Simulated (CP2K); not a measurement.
# MoPd under changes of volume

One of the cells (15.492 Å³/atom); the others are scaled copies at fixed shape and fractional positions:

```
Pd Mo
1.0
     4.91339    0.00000    0.00000
     4.12956    2.66235    0.00000
     4.12956    1.21579    2.36853
Pd Mo
1 1
Direct
  0.50000 0.50000 0.50000
  0.00000 0.00000 0.00000
```

The cell comes from a database or a generator and needn't be the stable form of this composition.

| Property | Result |
| --- | --- |
| Program | CP2K 2026.2 |
| Functional | PBEsol |
| Potentials or basis | POTENTIAL_UZH Pd GTH-PBE-q18, Mo GTH-PBE-q14; TZVP-MOLOPT-PBE-GTH basis |
| Density cutoff | 6803 eV |
| k mesh | 11 × 11 × 11 |
| Occupations | fermi-dirac, width 0.05 eV |
| Spin | no spin polarisation |

```csv
volume (Å³/atom),energy over the lowest point (meV/atom),pressure (GPa)
14.562,8.42,7.3
14.872,0.00,1.6
15.182,1.91,-3.4
15.492,12.98,-7.9
15.801,32.19,-11.8
16.111,58.60,-15.3
16.421,?,?
```

Problem. What does the run at 16.421 Å³/atom give?

Solution. Energy over the lowest point 91.38 meV/atom; pressure -18.4 GPa.

Worked out: A Birch-Murnaghan fit of order 3 (a polynomial in V^(-2/3)) to the other rows has its minimum at 14.97 Å³/atom with B0 = V·E''(V) = 249 GPa and B' = 4.8 at fixed shape and positions, which overstates the stiffness. It gives 91.45 meV/atom at 16.421 Å³/atom, against the run's 91.38, and -dE/dV = -18.5 GPa, against -18.4.

Energies are extrapolated to zero smearing.

Caveats: the potentials were made for another functional, which shifts forces and pressure; the basis of atomic orbitals isn't converged, which shifts pressures, moduli and gaps.

Cost: 7 timed runs behind this (PBEsol single point; inputs of 2 atoms) took 3.9 to 6 min of wall time each (median 5.6 min), on one thread of Arm Neoverse V1. Launch command: `OMP_NUM_THREADS=1 cp2k.psmp -i mopd_eos.inp -o mopd_eos.out`. The hosts were shared with other jobs, which can slow a run.
